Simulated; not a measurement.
# Sn: scans of the energy surface

Aim: for Sn, compute the harmonic modes and freeze in mode 1 at growing amplitude.

Method: DFT r2SCAN, scalar-relativistic, plane waves, PAW.

**1. The system as given**

It takes space group I4/mmm (No. 139, tetragonal). The conventional cell has a = 3.182 Å, b = 3.182 Å, c = 5.831 Å, α = 90.00°, β = 90.00°, γ = 90.00°. Sn (site symmetry 4/mmm) is surrounded by 4 Sn at 3.18 Å.

Coordinates:

```
Sn
1.0
     0.00000   -3.18150    0.00000
    -3.18150    0.00000    0.00000
     0.00000    0.00000   -5.83130
Sn
2
Cartesian
  -1.5908 -1.5908 -2.9156
  0.0000 0.0000 0.0000
```

The cell is taken as given, not relaxed at this level.

**2. Zero of the scan**

input.yaml

```yaml
crystal:
  lattice:
    - [0.0, -3.1815, 0.0]
    - [-3.1815, 0.0, 0.0]
    - [0.0, 0.0, -5.8313]
  atoms:
    - { symbol: Sn, position: [0.5, 0.5, 0.5] }
    - { symbol: Sn, position: [0.0, 0.0, 0.0] }
basis:
  ecutwfc: 500
kpoints:
  mp_grid: { grid: [16, 16, 8] }
hamiltonian:
  xc: r2scan
scf:
  occupations: { method: gaussian, width: 0.15 }
output:
  forces: true
  stress: true
  eigenvalues: true
```

The run is started by

```console
$ dft run input.yaml --threads 2 --pin off --max-ram 5120MiB --backend cpu --events-out ev --progress --plain --runs-dir out
```

Output, cut to the lines that bear on the results:

```text
Warning: RAYON_NUM_THREADS=2 ignored (pool sized by the plan → 2); use --threads N
[...]
Pseudopotentials: kind: paw
Pseudopotential: Sn, paw, valence charge 14, recommended cutoff 500 eV (meta_gga), Sn.paw
Functional definition: r2SCAN
[...]
Crystal: 2 atoms, lattice volume = 59.024 Å³
Basis set: ecut = 500 eV, 1481 PW (Γ), exchange–correlation on 96×96×180 points (64 copies of the dense FFT grid, shifted against one another)
Bands: 18, of which v1, the nominal top of the filled ones, is band 14 counted from 1 (13 counted from 0)
Symmetry: 32 space group operations
Space group: I4/mmm (ITA 139), of the structure as read, at distance tolerance 3.9e-5 Å
k-points: 225 of 2048
[...]
SCF iter   1: F=—  HF=-12076.730118 eV  |F-HF|=—  |Δ(HF+E_count)|=         —  Δρ=4.75e-3  dr2=5.89e-3  dr2_τ=4.17e-4  ethr=1.77e-3  ⟨swp⟩=5.3  Hψ=19259  notcnv=0
[...]
SCF iter   6: F=-12076.739115 eV  HF=-12076.739115 eV  |F-HF|=1.36e-8  |Δ(HF+E_count)|=   1.41e-6  Δρ=8.20e-6  dr2=5.00e-8  dr2_τ=7.18e-10  ethr=3.57e-10  ⟨swp⟩=4.8  Hψ=19650  notcnv=0
[...]
SCF converged after 6 iterations
Free energy (F): -12076.739115 eV
[...]
E sigma→0 (E₀):  -12076.734109 eV
Entropy (-TS):   -0.010013 eV (-5.007 meV/atom)
Fermi energy:    9.658924 eV
[...]
--- Forces (eV/Å), atoms counted from 1 ---
  atom   1  Sn    -0.00000000    -0.00000000     0.00000000
  atom   2  Sn    -0.00000000     0.00000000     0.00000000
[...]
--- Stress (GPa, compression-positive) ---
       -2.252980       0.000000       0.000000
       -0.000000      -2.252980       0.000000
        0.000000       0.000000      -4.167372
  P = ⅓ Tr σ = -2.8911 GPa (-28.911 kbar)
--- Band table (eV; the first three rows and the last of 225) ---
  k-point 0: bands = ["-12.7926", "-12.7656", "-12.7042", "-12.6916", "-12.5946", "-12.5946", "-12.5273", "-12.5273", "-12.4922", "-12.4785", "-1.4775", "2.0874", "5.1688", "14.1556", "14.1556", "15.6969", "17.3348", "17.3348"]
[...]
```

Run time: 15 s. Hardware: 2 threads of Arm Neoverse V1, shared host; peak memory 0.59 GiB.

The cell is repeated 2 times, 2 atoms in all. The reference gives a free energy of -12076.7391 eV, pressure -2.89 GPa, largest force 0.000 eV/Å and gap on the mesh none (metal).

**3. Zone-centre phonons by finite displacements**

input.yaml: that of step 2 with these lines changed.

```diff
@@ -17,4 +17,8 @@
 output:
-  forces: true
-  stress: true
   eigenvalues: true
+phonons:
+  method: fd
+  supercell: [1, 1, 1]
+  amplitude: 0.02
+  eigenvectors: true
+  dielectric: false
```

The run is started by

```console
$ dft run input.yaml --threads 2 --pin off --max-ram 5120MiB --backend cpu --events-out ev --progress --plain --runs-dir out
```

Output, cut to the lines that bear on the results:

```text
Warning: RAYON_NUM_THREADS=2 ignored (pool sized by the plan → 2); use --threads N
[...]
[... 3 set-up lines as earlier in the session ...]
[...]
Crystal: 2 atoms, lattice volume = 59.024 Å³
Basis set: ecut = 500 eV, 1481 PW (Γ), exchange–correlation on 120×120×225 points (125 copies of the dense FFT grid, shifted against one another)
Bands: 18, of which v1, the nominal top of the filled ones, is band 14 counted from 1 (13 counted from 0)
[... 1 set-up line as earlier in the session ...]
k-points: 225 of 2048
[...]
SCF iter   1: F=—  HF=-12076.730263 eV  |F-HF|=—  |Δ(HF+E_count)|=         —  Δρ=4.75e-3  dr2=5.89e-3  dr2_τ=4.17e-4  ethr=1.77e-3  ⟨swp⟩=5.3  Hψ=19259  notcnv=0
[...]
Symmetry: 2 space group operations
[...]
  atom   2  Sn    -0.00000000     0.00000000     0.00000000
[...]
--- Band table (eV; the first three rows and the last of 225) ---
  k-point 0: bands = ["-12.7923", "-12.7654", "-12.7039", "-12.6914", "-12.5943", "-12.5943", "-12.5270", "-12.5270", "-12.4920", "-12.4782", "-1.4775", "2.0874", "5.1688", "14.1556", "14.1556", "15.6971", "17.3348", "17.3348"]
[...]
--- Phonons: 1 displaced member + reference (amplitude 0.02 Å, Σ member SCF iterations 9) ---
  symmetry images taken by strict's conditions (phonons.symmetry_images: auto; settled by no image being taken that strict refuses)
  ASR residual: 2.690e-6 → 0.000e0 eV/Å²; symmetrization residual: 3.331e-16 eV/Å²
  largest component of a force at the reference: 1.5e-29 eV/Å
  ASR residual per site (eV/Å²): 2.69e-6 2.69e-6
  Γ frequencies (cm⁻¹): -63.20 -63.20 0.00 0.00 0.00 35.73
  density of states and harmonic sums: on the 19×19×11 q-mesh, interpolated from the force constants of a 1×1×1 supercell (no non-analytic term)
  largest difference from the sums on the solved wave vectors: F 3.23e-1 eV, S 4.09e-4 and C_V 8.62e-5 eV/K
[...]
```

It took 91 s on 2 threads of Arm Neoverse V1, shared host; peak memory 1.2 GiB.

The modes, lowest first (cm⁻¹, without the LO–TO term): 1: 63i, 2: 63i, 3: 0, 4: 0, 5: 0, 6: 36. The cell doubles the primitive one, so its zone centre also holds the primitive cell's point q = (1/2, 1/2, 1/2). Three modes near zero are the rigid translations.

**4. The scan: freezing in a mode**

Mode 1 of the phonon run on this cell, counted from the lowest, is frozen in: each atom moves by x times its row below, so x is the largest displacement.

```
atom      ux     uy     uz
 Sn1   1.000  0.000  0.000
 Sn2  -1.000  0.000  0.000
```

**5. Point x = -0.260 Å**

input.yaml

```yaml
crystal:
  lattice:
    - [0.0, -3.1815, 0.0]
    - [-3.1815, 0.0, 0.0]
    - [0.0, 0.0, -5.8313]
  atoms:
    - { symbol: Sn, position: [0.5, 0.581722458, 0.5] }
    - { symbol: Sn, position: [0.0, -0.081722458, 0.0] }
basis:
  ecutwfc: 500
kpoints:
  mp_grid: { grid: [16, 16, 8] }
hamiltonian:
  xc: r2scan
scf:
  occupations: { method: gaussian, width: 0.15 }
output:
  forces: true
  stress: true
  eigenvalues: true
```

The run is started by

```console
$ dft run input.yaml --threads 2 --pin off --max-ram 5120MiB --backend cpu --events-out ev --progress --plain --runs-dir out
```

Output, cut to the lines that bear on the results:

```text
Warning: RAYON_NUM_THREADS=2 ignored (pool sized by the plan → 2); use --threads N
[...]
[... 3 set-up lines as earlier in the session ...]
[...]
Crystal: 2 atoms, lattice volume = 59.024 Å³
Basis set: ecut = 500 eV, 1481 PW (Γ), exchange–correlation on 96×96×180 points (64 copies of the dense FFT grid, shifted against one another)
Bands: 18, of which v1, the nominal top of the filled ones, is band 14 counted from 1 (13 counted from 0)
Symmetry: 8 space group operations
Space group: Pmmn (ITA 59), of the structure as read, at distance tolerance 3.9e-5 Å
k-points: 405 of 2048
[...]
SCF iter   1: F=—  HF=-12076.813296 eV  |F-HF|=—  |Δ(HF+E_count)|=         —  Δρ=5.05e-3  dr2=6.86e-3  dr2_τ=5.51e-4  ethr=1.77e-3  ⟨swp⟩=5.4  Hψ=35466  notcnv=0
[...]
SCF iter   7: F=-12076.825979 eV  HF=-12076.825979 eV  |F-HF|=1.91e-8  |Δ(HF+E_count)|=   9.12e-8  Δρ=7.31e-6  dr2=3.38e-8  dr2_τ=6.96e-10  ethr=3.57e-10  ⟨swp⟩=6.7  Hψ=33832  notcnv=0
[...]
SCF converged after 7 iterations
Free energy (F): -12076.825979 eV
[...]
E sigma→0 (E₀):  -12076.820965 eV
Entropy (-TS):   -0.010028 eV (-5.014 meV/atom)
Fermi energy:    9.605627 eV
[...]
--- Forces (eV/Å), atoms counted from 1 ---
  atom   1  Sn    -0.23990034     0.00000000     0.00000000
  atom   2  Sn     0.23990034     0.00000000     0.00000000
[...]
--- Stress (GPa, compression-positive) ---
       -2.704487       0.000000       0.000000
        0.000000      -2.177587       0.000000
        0.000000       0.000000      -4.103012
  P = ⅓ Tr σ = -2.9950 GPa (-29.950 kbar)
--- Band table (eV; the first three rows and the last of 405) ---
  k-point 0: bands = ["-12.7999", "-12.7777", "-12.7018", "-12.6949", "-12.6110", "-12.5804", "-12.5430", "-12.5234", "-12.4981", "-12.4904", "-1.5063", "2.1074", "5.1229", "14.1221", "14.5792", "15.8131", "15.8432", "17.3401"]
[...]
```

Run time: 28 s. Hardware: 2 threads of Arm Neoverse V1, shared host; peak memory 0.77 GiB.

**6. At x = 0.195 Å**

input.yaml: that of step 5 with these lines changed.

```diff
@@ -6,4 +6,4 @@
   atoms:
-    - { symbol: Sn, position: [0.5, 0.581722458, 0.5] }
-    - { symbol: Sn, position: [0.0, -0.081722458, 0.0] }
+    - { symbol: Sn, position: [0.5, 0.4387081565, 0.5] }
+    - { symbol: Sn, position: [0.0, 0.0612918435, 0.0] }
 basis:
```

The run is started by

```console
$ dft run input.yaml --threads 2 --pin off --max-ram 5120MiB --backend cpu --events-out ev --progress --plain --runs-dir out
```

Output, cut to the lines that bear on the results:

```text
Warning: RAYON_NUM_THREADS=2 ignored (pool sized by the plan → 2); use --threads N
[...]
[... 3 set-up lines as earlier in the session ...]
[...]
Crystal: 2 atoms, lattice volume = 59.024 Å³
Basis set: ecut = 500 eV, 1481 PW (Γ), exchange–correlation on 96×96×180 points (64 copies of the dense FFT grid, shifted against one another)
Bands: 18, of which v1, the nominal top of the filled ones, is band 14 counted from 1 (13 counted from 0)
[... 2 set-up lines as earlier in the session ...]
k-points: 405 of 2048
[...]
SCF iter   1: F=—  HF=-12076.783122 eV  |F-HF|=—  |Δ(HF+E_count)|=         —  Δρ=4.96e-3  dr2=6.55e-3  dr2_τ=4.99e-4  ethr=1.77e-3  ⟨swp⟩=5.3  Hψ=35327  notcnv=0
[...]
SCF iter   7: F=-12076.795063 eV  HF=-12076.795063 eV  |F-HF|=1.69e-8  |Δ(HF+E_count)|=   7.39e-8  Δρ=6.85e-6  dr2=3.25e-8  dr2_τ=5.88e-10  ethr=3.57e-10  ⟨swp⟩=6.6  Hψ=33297  notcnv=0
[...]
SCF converged after 7 iterations
Free energy (F): -12076.795063 eV
[...]
E sigma→0 (E₀):  -12076.789903 eV
Entropy (-TS):   -0.010318 eV (-5.159 meV/atom)
Fermi energy:    9.622272 eV
[...]
--- Forces (eV/Å), atoms counted from 1 ---
  atom   1  Sn     0.23121392     0.00000000     0.00000000
  atom   2  Sn    -0.23121392     0.00000000     0.00000000
[...]
--- Stress (GPa, compression-positive) ---
       -2.445393       0.000000       0.000000
        0.000000      -2.310844       0.000000
        0.000000       0.000000      -4.135300
  P = ⅓ Tr σ = -2.9638 GPa (-29.638 kbar)
--- Band table (eV; the first three rows and the last of 405) ---
  k-point 0: bands = ["-12.7958", "-12.7718", "-12.6978", "-12.6962", "-12.6027", "-12.5856", "-12.5355", "-12.5237", "-12.4950", "-12.4848", "-1.4929", "2.0989", "5.1451", "14.1379", "14.3966", "15.7814", "16.2038", "17.3378"]
[...]
```

Wall time 28 s (2 threads of Arm Neoverse V1, shared host); peak memory 0.77 GiB.

**7. Point x = -0.130 Å**

input.yaml: that of step 6 with these lines changed.

```diff
@@ -6,4 +6,4 @@
   atoms:
-    - { symbol: Sn, position: [0.5, 0.4387081565, 0.5] }
-    - { symbol: Sn, position: [0.0, 0.0612918435, 0.0] }
+    - { symbol: Sn, position: [0.5, 0.540861229, 0.5] }
+    - { symbol: Sn, position: [0.0, -0.040861229, 0.0] }
 basis:
```

The run is started by

```console
$ dft run input.yaml --threads 2 --pin off --max-ram 5120MiB --backend cpu --events-out ev --progress --plain --runs-dir out
```

Output, cut to the lines that bear on the results:

```text
[...]
SCF converged after 7 iterations
Free energy (F): -12076.767235 eV
[...]
E sigma→0 (E₀):  -12076.762219 eV
Entropy (-TS):   -0.010032 eV (-5.016 meV/atom)
Fermi energy:    9.637465 eV
[...]
--- Forces (eV/Å), atoms counted from 1 ---
  atom   1  Sn    -0.19183528     0.00000000     0.00000000
  atom   2  Sn     0.19183528     0.00000000     0.00000000
[...]
--- Stress (GPa, compression-positive) ---
       -2.288686       0.000000       0.000000
        0.000000      -2.336496       0.000000
        0.000000       0.000000      -4.150628
  P = ⅓ Tr σ = -2.9253 GPa (-29.253 kbar)
--- Band table (eV; the first three rows and the last of 405) ---
  k-point 0: bands = ["-12.7932", "-12.7676", "-12.7006", "-12.6929", "-12.5973", "-12.5899", "-12.5305", "-12.5246", "-12.4928", "-12.4806", "-1.4835", "2.0925", "5.1601", "14.1488", "14.2641", "15.7343", "16.6172", "17.3362"]
[...]
```

Wall time 27 s (2 threads of Arm Neoverse V1, shared host); peak memory 0.77 GiB.

(Part 1 of 2 ends here.)
